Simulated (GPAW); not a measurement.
TiW:

```
Ti W
1.0
     1.59373   -2.25463    0.00000
     1.59373    2.25463    0.00000
     0.00000    0.00000    4.46812
Ti W
1 1
Direct
  0.90406 0.96734 0.99739
  0.59594 0.53266 0.50261
```

The cell comes from a database or a generator and needn't be the stable form of this composition.

The cell isn't the ideal one: all Ti atoms moved 0.5 Å in one direction.

- Program: GPAW 26.7.0
- Task: relaxation of the atoms
- Functional: WC
- Potentials or basis: PAW data sets generated in the run's folder for this functional
- Cutoff: 600 eV
- Basis: pw
- k mesh: 9 × 9 × 5
- Occupations: fermi-dirac, width 0.05 eV
- Spin: no spin polarisation

At the start: volume 16.06 Å³/atom.

Task: How do energy, volume and symmetry change on relaxing?

Result: Over 10 steps the energy falls by 220.3 meV/atom; space group Cmmm (No. 65, to 0.05 Å).

Step by step:
```csv
step,energy change (eV),largest force (eV/Å)
1,0.0000,1.3213
2,-0.0498,1.3357
3,-0.4052,0.4649
4,-0.4124,0.4345
5,-0.4265,0.3257
6,-0.4367,0.2118
7,-0.4383,0.1705
8,-0.4402,0.0768
9,-0.4406,0.0261
10,-0.4407,0.0040
```

Final structure:
```
CELL_PARAMETERS angstrom
1.59373 -2.25463 0.00000
1.59373 2.25463 0.00000
0.00000 0.00000 4.46812
ATOMIC_POSITIONS crystal
Ti 0.99991 0.99984 0.00000
W 0.49999 0.50013 0.49999
```

Caveat: the real-space grid changes only in steps as the cell moves.

Time and hardware: a run of the WC relaxation behind this (2 atoms in its input) took 9.6 min of wall time on one thread of Arm Neoverse V2. The host was shared, so the time is rough.
